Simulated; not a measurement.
# B4Ru: a trial structure relaxed

Aim: relax a trial structure of B4Ru and see where it ends.

Program: an electronic-structure code. Level of theory: DFT PBE, scalar-relativistic, plane waves, PAW. These are calculated values, not measurements.

1 further run of the same task is left out (it didn't finish).

## Step 1: The structure to begin with

The structure is orthorhombic, space group Cmmm (No. 65). The conventional cell has a = 5.410 Å, b = 6.488 Å, c = 2.465 Å, α = 90.00°, β = 90.00°, γ = 90.00°. B (site symmetry m2m) is surrounded by 1 Ru at 1.51 Å. B (site symmetry 2mm) has 2 Ru at 1.70 Å as nearest neighbours. Ru (site symmetry mmm) has 6 B at 1.51 to 1.70 Å as nearest neighbours.

Structure file:

```
B Ru
1.0
     2.70522   -3.24422    0.00000
     2.70522    3.24422    0.00000
     0.00000    0.00000    2.46508
B Ru
4 1
Direct
  0.73274 0.26726 0.50000
  0.28356 0.28356 0.00000
  0.71644 0.71644 0.00000
  0.26726 0.73274 0.50000
  0.50000 0.50000 0.50000
```

A structure generator made this guess: species swapped into a database cell of FeCl4 (Cmmm, No. 65), with Ru on the Fe sites and B on the Cl sites. Its size is a rough estimate.

## Step 2: Probe: one point on a coarse mesh

input.yaml reads:

```yaml
crystal:
  lattice:
    - [2.70522101, -3.24422002, 0.0]
    - [2.70522101, 3.24422002, 0.0]
    - [0.0, 0.0, 2.4650841]
  atoms:
    - { symbol: B, position: [0.73274408, 0.26725592, 0.5] }
    - { symbol: B, position: [0.28355747, 0.28355747, 0.0] }
    - { symbol: B, position: [0.71644253, 0.71644253, 0.0] }
    - { symbol: B, position: [0.26725592, 0.73274408, 0.5] }
    - { symbol: Ru, position: [0.5, 0.5, 0.5] }
basis:
  ecutwfc: 420
kpoints:
  mp_grid: { grid: [4, 4, 8] }
hamiltonian:
  xc: pbe
scf:
  occupations: { method: gaussian, width: 0.1 }
  lower_state_search: "off"
output:
  forces: true
  stress: true
  eigenvalues: true
```

Launch:

```
$ dft run input.yaml --threads 1 --pin off --max-ram 2560MiB --backend cpu --events-out ev --progress --plain --runs-dir out
```

Output (excerpt; [...] marks lines left out):

```text
Warning: RAYON_NUM_THREADS=1 ignored (pool sized by the plan → 1); use --threads N
[...]
Pseudopotentials: kind: paw
Pseudopotential: B, paw, valence charge 3, recommended cutoff 420 eV (normal), B.paw
Pseudopotential: Ru, paw, valence charge 16, recommended cutoff 420 eV (normal), Ru.paw
Functional definition: PBE
[...]
Crystal: 5 atoms, lattice volume = 43.269 Å³
Basis set: ecut = 420 eV, 835 PW (Γ), exchange–correlation on 60×60×36 points (8 copies of the dense FFT grid, shifted against one another)
Bands: 19, of which v1, the nominal top of the filled ones, is band 14 counted from 1 (13 counted from 0)
Symmetry: 8 space group operations
Space group: Cmmm (ITA 65), of the structure as read, at distance tolerance 3.5e-5 Å
k-points: 35 of 128
[...]
SCF iter   1: F=—  HF=-6476.421643 eV  |F-HF|=—  |Δ(HF+E_count)|=         —  Δρ=4.03e-2  dr2=7.38e-1  ethr=1.77e-3  ⟨swp⟩=5.7  Hψ=3418  notcnv=0
[...]
SCF iter   7: F=-6476.240281 eV  HF=-6476.240281 eV  |F-HF|=4.23e-8  |Δ(HF+E_count)|=   8.50e-8  Δρ=1.11e-5  dr2=6.07e-8  ethr=3.57e-10  ⟨swp⟩=8.1  Hψ=3485  notcnv=0
[...]
SCF converged after 7 iterations
Free energy (F): -6476.240281 eV
[...]
E sigma→0 (E₀):  -6476.235531 eV
Entropy (-TS):   -0.009501 eV (-1.900 meV/atom)
Fermi energy:    14.654772 eV
[...]
--- Forces (eV/Å), atoms counted from 1 ---
  atom   1  B      0.00000000   -23.38404377     0.00000000
  atom   2  B    -18.06674439     0.00000000     0.00000000
  atom   3  B     18.06674439     0.00000000     0.00000000
  atom   4  B      0.00000000    23.38404377     0.00000000
  atom   5  Ru     0.00000000     0.00000000     0.00000000
[...]
--- Stress (GPa, compression-positive) ---
      135.414899       0.000000       0.000000
        0.000000     247.164297       0.000000
        0.000000       0.000000     189.005799
  P = ⅓ Tr σ = 190.5283 GPa (1905.283 kbar)
--- Band table (eV; the first three rows and the last of 35) ---
  k-point 0: bands = ["-61.3247", "-32.7795", "-31.5370", "-31.0168", "0.4278", "1.9003", "3.5188", "5.0245", "6.9001", "8.8022", "8.9319", "8.9535", "12.2039", "12.2043", "15.0067", "15.6165", "17.2473", "17.3133", "19.7270"]
[...]
```

It took 1.6 s on 1 thread of Arm Neoverse V2, shared host; peak memory 0.31 GiB.

Read-out: pressure 190.5 GPa, largest force 23.38 eV/Å, gap on this mesh none (metal). A guess like this is first relaxed loosely on the coarse mesh.

## Step 3: Coarse relaxation

input.yaml: that of step 2 with these lines changed.

```diff
@@ -24 +24,6 @@
   eigenvalues: true
+relax:
+  adjacent_minimum: "off"
+  f_tol: 0.04
+  max_steps: 70
+  cell: { stress_tol: 0.4 }
```

Launch:

```
$ dft run input.yaml --threads 1 --pin off --max-ram 2560MiB --backend cpu --events-out ev --progress --plain --runs-dir out
```

Output:

```text
Warning: RAYON_NUM_THREADS=1 ignored (pool sized by the plan → 1); use --threads N
Engine: dft, aarch64-unknown-linux-gnu
[... 4 set-up lines as earlier in the session ...]
  parameter kappa = 0.804
  parameter beta = 0.06672455060314922
  exchange = pbe_x(kappa = kappa, mu = beta*pi^2/3)
  correlation = pbe_c(beta = beta)
Crystal: 5 atoms, lattice volume = 43.269 Å³
Basis set: ecut = 420 eV, 835 PW (Γ), exchange–correlation on 60×60×36 points (8 copies of the dense FFT grid, shifted against one another)
Bands: 19, of which v1, the nominal top of the filled ones, is band 14 counted from 1 (13 counted from 0)
[... 2 set-up lines as earlier in the session ...]
k-points: 35 of 128
Non-local potential: B, projectors of the file, l = 0: 2, l = 1: 2, l = 2: 1
Non-local potential: Ru, projectors of the file, l = 0: 3, l = 1: 2, l = 2: 2, l = 3: 1
PAW form: soft (Blöchl's): semilocal exchange-correlation on the pseudo side does not see the compensation charge
PAW one-centre angular grid: B, 110 points (default); XC on 64 Gauss nodes
PAW one-centre angular grid: Ru, 590 points (default); XC on 64 Gauss nodes
Initial density: superposition of atomic densities (neutral atoms: chi_scale 0, normalization atom), corrected by the library's trained network
Initial wavefunctions: pseudopotential atomic-orbital guess
Functional: x = pbe(κ = 0.804, μ = 0.2195149727645171), c = pbe(β = 0.06672455060314922)
SCF iter   1: F=—  HF=-6476.421643 eV  |F-HF|=—  |Δ(HF+E_count)|=         —  Δρ=4.03e-2  dr2=7.38e-1  ethr=1.77e-3  ⟨swp⟩=5.7  Hψ=3418  notcnv=0
preconditioner: auto → none  [metal: Δε(μ)=0.033 eV  Ē_g=9.933 eV  σ=0.100 eV  W_gap=0.18  n_scr=8 (ndim 8)  ℏωp=25.2 eV  f_vac=0.000  D(μ)=1.85/eV (n_scr^D=10)  sad-step TF]
SCF iter   2: F=—  HF=-6476.295101 eV  |F-HF|=—  |Δ(HF+E_count)|=   1.27e-1  Δρ=1.84e-2  dr2=1.74e-1  ethr=1.77e-3  ⟨swp⟩=2.0  Hψ=1071  notcnv=0  defer=16
SCF iter   3: F=—  HF=-6476.241548 eV  |F-HF|=—  |Δ(HF+E_count)|=   5.36e-2  Δρ=3.03e-3  dr2=4.00e-3  ethr=6.22e-4  ⟨swp⟩=2.0  Hψ=1075  notcnv=0  defer=16
SCF iter   4: F=—  HF=-6476.240234 eV  |F-HF|=—  |Δ(HF+E_count)|=   1.31e-3  Δρ=8.13e-4  dr2=1.25e-4  ethr=1.43e-5  ⟨swp⟩=2.1  Hψ=1168  notcnv=0  defer=16
SCF iter   5: F=—  HF=-6476.240255 eV  |F-HF|=—  |Δ(HF+E_count)|=   2.10e-5  Δρ=2.38e-4  dr2=2.77e-5  ethr=4.45e-7  ⟨swp⟩=2.0  Hψ=1034  notcnv=0  defer=16
SCF iter   6: F=—  HF=-6476.240282 eV  |F-HF|=—  |Δ(HF+E_count)|=   2.64e-5  Δρ=5.23e-5  dr2=6.66e-7  ethr=9.90e-8  ⟨swp⟩=2.2  Hψ=997  notcnv=0  defer=17
SCF iter   7: F=-6476.240281 eV  HF=-6476.240281 eV  |F-HF|=4.23e-8  |Δ(HF+E_count)|=   8.49e-8  Δρ=1.11e-5  dr2=6.07e-8  ethr=3.57e-10  ⟨swp⟩=8.1  Hψ=3484  notcnv=0
SCF 1 converged in 7 iterations: F = -6476.240281 eV  dr2 = 6.07e-8
relax step   1: F+E_penalty+E_count = -6476.24028144 eV  Δ(F+E_penalty+E_count) = +0.000e0 eV  max|allowed force component| = 2.338e1 eV/Å  Δτ_max = 0.0000 Å  P = +190.528 GPa  Ω = 43.269 Å³  (7 SCF iters, dr2 threshold 1.00e-7 eV, accepted)
Crystal: 5 atoms, lattice volume = 46.779 Å³
Basis set: ecut = 420 eV, 915 PW (Γ), exchange–correlation on 60×60×36 points (8 copies of the dense FFT grid, shifted against one another)
Initial density: handed on by an earlier stage of this run
Initial wavefunctions: those handed on with the density
iter 1 solved again at ethr=2.67e-3 eV; its pass at ethr=3.10e-3 eV (dr2=7.46e-1 eV) is discarded
SCF iter   1: F=—  HF=-6487.375828 eV  |F-HF|=—  |Δ(HF+E_count)|=         —  Δρ=3.47e-2  dr2=7.43e-1  ethr=2.67e-3  ⟨swp⟩=1.0  Hψ=4434  notcnv=0
preconditioner: auto → Kerker (q_TF=auto, 2.505 Å⁻¹)  [metal: Δε(μ)=0.052 eV  Ē_g=8.467 eV  σ=0.100 eV  W_gap=0.27  n_scr=10 (ndim 8)  ℏωp=24.3 eV  f_vac=0.000  D(μ)=1.63/eV (n_scr^D=10)]
SCF iter   2: F=—  HF=-6487.276340 eV  |F-HF|=—  |Δ(HF+E_count)|=   9.95e-2  Δρ=1.40e-2  dr2=5.62e-2  ethr=2.65e-3  ⟨swp⟩=2.1  Hψ=1053  notcnv=0
SCF iter   3: F=—  HF=-6487.268151 eV  |F-HF|=—  |Δ(HF+E_count)|=   8.19e-3  Δρ=6.21e-3  dr2=1.35e-2  ethr=2.01e-4  ⟨swp⟩=1.1  Hψ=924  notcnv=0
SCF iter   4: F=—  HF=-6487.265894 eV  |F-HF|=—  |Δ(HF+E_count)|=   2.26e-3  Δρ=9.75e-4  dr2=3.96e-4  ethr=4.81e-5  ⟨swp⟩=2.3  Hψ=916  notcnv=0
SCF iter   5: F=—  HF=-6487.265931 eV  |F-HF|=—  |Δ(HF+E_count)|=   3.76e-5  Δρ=2.85e-4  dr2=4.49e-5  ethr=1.41e-6  ⟨swp⟩=2.1  Hψ=1073  notcnv=0
SCF iter   6: F=—  HF=-6487.265926 eV  |F-HF|=—  |Δ(HF+E_count)|=   5.10e-6  Δρ=3.66e-5  dr2=6.34e-7  ethr=1.60e-7  ⟨swp⟩=2.0  Hψ=999  notcnv=0
SCF iter   7: F=-6487.265926 eV  HF=-6487.265926 eV  |F-HF|=2.10e-8  |Δ(HF+E_count)|=   1.56e-7  Δρ=1.10e-5  dr2=5.75e-8  ethr=1.79e-9  ⟨swp⟩=6.9  Hψ=3020  notcnv=0
SCF 2 converged in 7 iterations: F = -6487.265926 eV  dr2 = 5.75e-8
relax step   2: F+E_penalty+E_count = -6487.26592641 eV  Δ(F+E_penalty+E_count) = -1.103e1 eV  max|allowed force component| = 1.300e1 eV/Å  Δτ_max = 0.1250 Å  P = +90.391 GPa  Ω = 46.779 Å³  energy of the carried Pulay correction = -6.118e-3 eV  (7 SCF iters, dr2 threshold 5.00e-7 eV, accepted)
Crystal: 5 atoms, lattice volume = 48.071 Å³
Basis set: ecut = 420 eV, 959 PW (Γ), exchange–correlation on 60×60×36 points (8 copies of the dense FFT grid, shifted against one another)
iter 1 solved again at ethr=2.83e-3 eV; its pass at ethr=3.10e-3 eV (dr2=7.93e-1 eV) is discarded
SCF iter   1: F=—  HF=-6494.060801 eV  |F-HF|=—  |Δ(HF+E_count)|=         —  Δρ=3.47e-2  dr2=7.94e-1  ethr=2.83e-3  ⟨swp⟩=1.0  Hψ=4454  notcnv=0
preconditioner: auto → Kerker (q_TF=auto, 2.493 Å⁻¹)  [metal: Δε(μ)=0.089 eV  Ē_g=7.838 eV  σ=0.100 eV  W_gap=0.47  n_scr=10 (ndim 8)  ℏωp=24.0 eV  f_vac=0.000  D(μ)=0.80/eV (n_scr^D=4)]
SCF iter   2: F=—  HF=-6493.956463 eV  |F-HF|=—  |Δ(HF+E_count)|=   1.04e-1  Δρ=1.45e-2  dr2=4.52e-2  ethr=2.83e-3  ⟨swp⟩=2.0  Hψ=1083  notcnv=0
SCF iter   3: F=—  HF=-6493.950914 eV  |F-HF|=—  |Δ(HF+E_count)|=   5.55e-3  Δρ=7.34e-3  dr2=1.48e-2  ethr=1.62e-4  ⟨swp⟩=1.2  Hψ=954  notcnv=0  defer=1
SCF iter   4: F=—  HF=-6493.949035 eV  |F-HF|=—  |Δ(HF+E_count)|=   1.88e-3  Δρ=6.91e-4  dr2=2.03e-4  ethr=5.29e-5  ⟨swp⟩=2.7  Hψ=968  notcnv=0  defer=1
SCF iter   5: F=—  HF=-6493.949069 eV  |F-HF|=—  |Δ(HF+E_count)|=   3.33e-5  Δρ=1.57e-4  dr2=1.38e-5  ethr=7.23e-7  ⟨swp⟩=2.2  Hψ=1051  notcnv=0  defer=1
SCF iter   6: F=—  HF=-6493.949067 eV  |F-HF|=—  |Δ(HF+E_count)|=   1.57e-6  Δρ=3.56e-5  dr2=6.74e-7  ethr=4.94e-8  ⟨swp⟩=2.1  Hψ=964  notcnv=0  defer=1
SCF iter   7: F=-6493.949067 eV  HF=-6493.949067 eV  |F-HF|=1.91e-8  |Δ(HF+E_count)|=   8.58e-8  Δρ=7.56e-6  dr2=3.45e-8  ethr=1.79e-9  ⟨swp⟩=7.0  Hψ=2957  notcnv=0
SCF 3 converged in 7 iterations: F = -6493.949067 eV  dr2 = 3.45e-8
relax step   3: F+E_penalty+E_count = -6493.94906697 eV  Δ(F+E_penalty+E_count) = -6.683e0 eV  max|allowed force component| = 6.339e0 eV/Å  Δτ_max = 0.1945 Å  P = +26.677 GPa  Ω = 48.071 Å³  energy of the carried Pulay correction = -8.252e-3 eV  (7 SCF iters, dr2 threshold 5.00e-7 eV, accepted)
[... from here on, the SCF cycles and remarks between the steps are left out ...]
relax step   4: F+E_penalty+E_count = -6497.20192829 eV  Δ(F+E_penalty+E_count) = -3.253e0 eV  max|allowed force component| = 4.077e0 eV/Å  Δτ_max = 0.1949 Å  P = +5.484 GPa  Ω = 45.995 Å³  energy of the carried Pulay correction = -4.793e-3 eV  (6 SCF iters, dr2 threshold 5.00e-7 eV, accepted)
relax step   5: F+E_penalty+E_count = -6498.82969798 eV  Δ(F+E_penalty+E_count) = -1.628e0 eV  max|allowed force component| = 2.181e0 eV/Å  Δτ_max = 0.1571 Å  P = +4.584 GPa  Ω = 43.748 Å³  energy of the carried Pulay correction = -8.652e-4 eV  (7 SCF iters, dr2 threshold 5.00e-7 eV, accepted)
relax step   6: F+E_penalty+E_count = -6499.43374071 eV  Δ(F+E_penalty+E_count) = -6.040e-1 eV  max|allowed force component| = 2.591e0 eV/Å  Δτ_max = 0.1429 Å  P = +6.298 GPa  Ω = 42.481 Å³  energy of the carried Pulay correction = +1.441e-3 eV  (7 SCF iters, dr2 threshold 5.00e-7 eV, accepted)
relax step   7: F+E_penalty+E_count = -6499.70360585 eV  Δ(F+E_penalty+E_count) = -2.699e-1 eV  max|allowed force component| = 3.645e-1 eV/Å  Δτ_max = 0.1146 Å  P = +0.368 GPa  Ω = 42.647 Å³  energy of the carried Pulay correction = +1.137e-3 eV  (6 SCF iters, dr2 threshold 5.00e-7 eV, accepted)
relax step   8: F+E_penalty+E_count = -6499.74460508 eV  Δ(F+E_penalty+E_count) = -4.100e-2 eV  max|allowed force component| = 4.096e-1 eV/Å  Δτ_max = 0.0291 Å  P = -0.725 GPa  Ω = 43.527 Å³  energy of the carried Pulay correction = -4.671e-4 eV  (6 SCF iters, dr2 threshold 5.00e-7 eV, accepted)
relax step   9: F+E_penalty+E_count = -6499.78657038 eV  Δ(F+E_penalty+E_count) = -4.197e-2 eV  max|allowed force component| = 8.714e-3 eV/Å  Δτ_max = 0.0232 Å  P = -0.140 GPa  Ω = 43.078 Å³  energy of the carried Pulay correction = +3.471e-4 eV  (6 SCF iters, dr2 threshold 5.00e-7 eV, accepted)
relax step  10: F+E_penalty+E_count = -6499.78686037 eV  Δ(F+E_penalty+E_count) = -2.900e-4 eV  max|allowed force component| = 5.284e-3 eV/Å  Δτ_max = 0.0006 Å  P = -0.099 GPa  Ω = 43.067 Å³  energy of the carried Pulay correction = +3.675e-4 eV  (6 SCF iters, dr2 threshold 5.00e-7 eV, accepted)
relax step  11: F+E_penalty+E_count = -6499.80728564 eV  Δ(F+E_penalty+E_count) = -2.043e-2 eV  max|allowed force component| = 9.530e-3 eV/Å  Δτ_max = 0.0000 Å  P = +0.368 GPa  Ω = 43.067 Å³  stress off target by 1.44e0 GPa  SCF on the basis re-selected at this cell (its energy is not comparable with the rows above)  (6 SCF iters)
relax step  12: F+E_penalty+E_count = -6499.80786737 eV  Δ(F+E_penalty+E_count) = -5.817e-4 eV  max|allowed force component| = 6.921e-3 eV/Å  Δτ_max = 0.0008 Å  P = +0.127 GPa  Ω = 43.100 Å³  energy of the carried Pulay correction = -2.401e-5 eV  (6 SCF iters, dr2 threshold 5.00e-7 eV, accepted)
iter 1 solved again at ethr=3.59e-8 eV; its pass at ethr=3.10e-3 eV (dr2=1.00e-5 eV) is discarded
SCF iter   1: F=—  HF=-6499.807913 eV  |F-HF|=—  |Δ(HF+E_count)|=         —  Δρ=1.02e-5  dr2=4.91e-9  ethr=3.59e-8  ⟨swp⟩=3.5  Hψ=5208  notcnv=0
preconditioner: auto → none  [metal: Δε(μ)=0.073 eV  Ē_g=8.994 eV  σ=0.100 eV  W_gap=0.37  n_scr=8 (ndim 8)  ℏωp=25.3 eV  f_vac=0.000  D(μ)=2.16/eV (n_scr^D=22)]
SCF iter   2: F=—  HF=-6499.807902 eV  |F-HF|=—  |Δ(HF+E_count)|=   1.15e-5  Δρ=5.17e-6  dr2=1.20e-9  ethr=1.75e-11  ⟨swp⟩=2.7  Hψ=1277  notcnv=0
iter 3 did not close the SCF: its close was put off for the readings that it lacked (scf_convergence_deferred on its scf_iter line)
SCF iter   3: F=-6499.807902 eV  HF=-6499.807902 eV  |F-HF|=9.91e-11  |Δ(HF+E_count)|=   5.92e-9  Δρ=9.87e-7  dr2=2.98e-10  ethr=4.29e-12  ⟨swp⟩=2.0  Hψ=990  notcnv=0
iter 4 did not close the SCF: its close was put off for the readings that it lacked (scf_convergence_deferred on its scf_iter line)
SCF iter   4: F=-6499.807902 eV  HF=-6499.807902 eV  |F-HF|=5.46e-12  |Δ(HF+E_count)|=  5.09e-11  Δρ=2.13e-7  dr2=5.32e-12  ethr=1.07e-12  ⟨swp⟩=2.7  Hψ=1019  notcnv=0
iter 5 did not close the SCF: its close was put off for the readings that it lacked (scf_convergence_deferred on its scf_iter line)
SCF iter   5: F=-6499.807902 eV  HF=-6499.807902 eV  |F-HF|=9.09e-13  |Δ(HF+E_count)|=  7.28e-12  Δρ=7.05e-8  dr2=5.51e-13  ethr=1.00e-12  ⟨swp⟩=1.0  Hψ=665  notcnv=0
iter 6 did not close the SCF: its close was put off for the readings that it lacked (scf_convergence_deferred on its scf_iter line)
SCF iter   6: F=-6499.807902 eV  HF=-6499.807902 eV  |F-HF|=3.64e-12  |Δ(HF+E_count)|=    0.00e0  Δρ=1.32e-8  dr2=3.84e-14  ethr=1.00e-12  ⟨swp⟩=1.0  Hψ=665  notcnv=0
SCF iter   7: F=-6499.807902 eV  HF=-6499.807902 eV  |F-HF|=9.09e-13  |Δ(HF+E_count)|=    0.00e0  Δρ=2.93e-9  dr2=2.12e-15  ethr=1.00e-12  ⟨swp⟩=1.1  Hψ=1507  notcnv=0
SCF 13 converged in 7 iterations: F = -6499.807902 eV  dr2 = 2.12e-15
relax step  13: F+E_penalty+E_count = -6499.80790153 eV  Δ(F+E_penalty+E_count) = -3.416e-5 eV  max|allowed force component| = 6.998e-3 eV/Å  Δτ_max = 0.0000 Å  P = +0.127 GPa  Ω = 43.100 Å³  stress off target by 1.93e-1 GPa  SCF on the basis re-selected at this cell (its energy is not comparable with the rows above)  (7 SCF iters)
basis re-selected at this cell: Δ(F+E_penalty+E_count) = -3.416e-5 eV, ΔP = -0.000 GPa vs the last step (what re-selecting the basis moved, of the pressure what is left beyond the Pulay correction that the steps carried, after the strain that the cell walked since its last selection, with what the two solves' SCF thresholds leave and, on support functions, any second-order correction that the steps lacked; it is no measure of the basis error at this ecutwfc). This SCF's stress stands 1.93e-1 GPa from its target on what of the cell is left free (relax.cell.stress_tol is 4.00e-1 GPa) and its largest allowed force component is 7.00e-3 eV/Å (relax.f_tol is 4.00e-2 eV/Å): within both
SCF converged after 7 iterations
Free energy (F): -6499.807902 eV
Harris-Foulkes:  -6499.807902 eV  (|F-HF|=9.09e-13)
Internal energy: -6499.797097 eV  (E = F + TS)
E sigma→0 (E₀):  -6499.802500 eV
Entropy (-TS):   -0.010804 eV (-2.161 meV/atom)
Fermi energy:    13.954503 eV
--- Per-component energies (eV) ---
  E_band       = -121.550180
  E_kinetic    = 706.771172
  E_local      = -2017.473301  (includes V_loc(G=0)·N_el)
  E_nonlocal   = 389.410635
  E_hartree    = 711.624910
  E_xc         = -318.689352
  E_vxc        = -391.428213  (∫ρ·V_xc dr)
  E_paw        = -3774.896092  (= ΣΔE_a)
  E_vpaw       = -232.080115  (= ΣTr[D̂ρ^β])
  E_aug_tail   = -0.000178  (compensation charges beyond the density's cutoff)
  E_ewald      = -2196.544892
  E_smearing   = -0.010804  (= −TS)
  E_closure    = -0.000000  (closes the sum)
  Σ components = -6499.807902   (vs F -6499.807902, Δ=0.00e0)
--- Forces (eV/Å), atoms counted from 1 ---
  atom   1  B      0.00000000     0.00381195     0.00000000
  atom   2  B     -0.00699816     0.00000000     0.00000000
  atom   3  B      0.00699816     0.00000000     0.00000000
  atom   4  B      0.00000000    -0.00381195     0.00000000
  atom   5  Ru     0.00000000     0.00000000     0.00000000
  max |Σ_I F_I| component: 8.67e-19 eV/Å
--- Stress (GPa, compression-positive) ---
        0.098582       0.000000       0.000000
        0.000000       0.088833       0.000000
        0.000000       0.000000       0.193154
  P = ⅓ Tr σ = 0.1269 GPa (1.269 kbar)
--- Band table (eV; the first three rows and the last of 35) ---
  k-point 0: bands = ["-58.8037", "-29.1281", "-28.6658", "-28.5990", "-1.8568", "7.0469", "7.8100", "8.1215", "8.2760", "8.4556", "10.0178", "11.2915", "11.3400", "13.6098", "15.1179", "16.6592", "17.6639", "18.8857", "19.1090"]
  k-point 1: bands = ["-58.7991", "-29.1219", "-28.7183", "-28.5941", "-1.6319", "7.3569", "8.0186", "8.1598", "8.2919", "8.3463", "8.6989", "11.0162", "12.2091", "12.9650", "15.4916", "16.6319", "18.3769", "18.5677", "19.7470"]
  k-point 2: bands = ["-58.7881", "-29.1067", "-28.8435", "-28.5822", "-0.9623", "5.9115", "7.8072", "8.0923", "8.6001", "8.7792", "9.4826", "10.6237", "12.0249", "13.0258", "15.0427", "16.4598", "18.2877", "18.7598", "20.1865"]
  k-point 34: bands = ["-58.7720", "-29.0901", "-29.0158", "-28.5752", "1.8886", "2.6257", "6.6873", "6.6958", "8.6732", "8.8687", "10.9673", "11.9600", "12.3158", "13.3210", "14.0392", "17.5448", "18.4061", "18.8550", "19.8015"]
--- Relaxed structure (11 steps of the walk, 11 accepted, 2 SCFs on fresh bases) ---
  F+E_penalty+E_count = -6499.80790153 eV   max|allowed force component| = 6.998e-3 eV/Å   (the final SCF, on the basis selected at the relaxed cell)
  cell:  # Å, volume = 43.0997 Å³
    - [2.372319214763146, -3.205168031239585, 0.0]
    - [2.372319214763146, 3.205168031239585, 0.0]
    - [0.0, 0.0, 2.8341321385429055]
  atoms:
    - { symbol: B, position: [0.8490967573380419, 0.1509032426619581, 0.5] }
    - { symbol: B, position: [0.16718637406278794, 0.16718637406278794, 0.0] }
    - { symbol: B, position: [0.8328136259372119, 0.8328136259372119, 0.0] }
    - { symbol: B, position: [0.1509032426619581, 0.8490967573380419, 0.5] }
    - { symbol: Ru, position: [0.5, 0.5, 0.5] }
```

Run time: 23 s. Hardware: 1 thread of Arm Neoverse V2, shared host; peak memory 0.33 GiB.

The steps of the relaxation:

| step | E - E(step 1) (eV/cell) | largest force component (eV/Å) | pressure (GPa) | volume (Å³) |
| --- | --- | --- | --- | --- |
| 1 | 0.0000 | 23.3840 | 190.53 | 43.27 |
| 2 | -11.0256 | 13.0040 | 90.39 | 46.78 |
| 3 | -17.7088 | 6.3389 | 26.68 | 48.07 |
| 4 | -20.9616 | 4.0770 | 5.48 | 46.00 |
| 5 | -22.5894 | 2.1812 | 4.58 | 43.75 |
| 6 | -23.1935 | 2.5910 | 6.30 | 42.48 |
| 7 | -23.4633 | 0.3644 | 0.37 | 42.65 |
| 8 | -23.5043 | 0.4096 | -0.73 | 43.53 |
| 9 | -23.5463 | 0.0087 | -0.14 | 43.08 |
| 10 | -23.5466 | 0.0053 | -0.10 | 43.07 |
| 11 | -23.5670 | 0.0095 | 0.37 | 43.07 |
| 12 | -23.5676 | 0.0069 | 0.13 | 43.10 |
| 13 | -23.5676 | 0.0070 | 0.13 | 43.10 |

Step 1 is the start. Steps 11, 13 each repeat the geometry before them on a plane-wave basis chosen anew, so the energy can jump there without any move.

Lengths and angles in the start's conventional setting:

|  | before | after | change |
| --- | --- | --- | --- |
| a (Å) | 5.410 | 4.745 | -12.3 % |
| b (Å) | 6.488 | 6.410 | -1.2 % |
| c (Å) | 2.465 | 2.834 | +15.0 % |
| volume (Å³/atom) | 8.65 | 8.62 | -0.4 % |
| shortest distance (Å) | 1.510 | 1.586 | +5.1 % |
| space group (0.01 Å) | Cmmm | Cmmm | same |

The run keeps the 8 symmetry operations of the start, so it could not have lowered the symmetry.

(Part 1 of 2 ends here.)
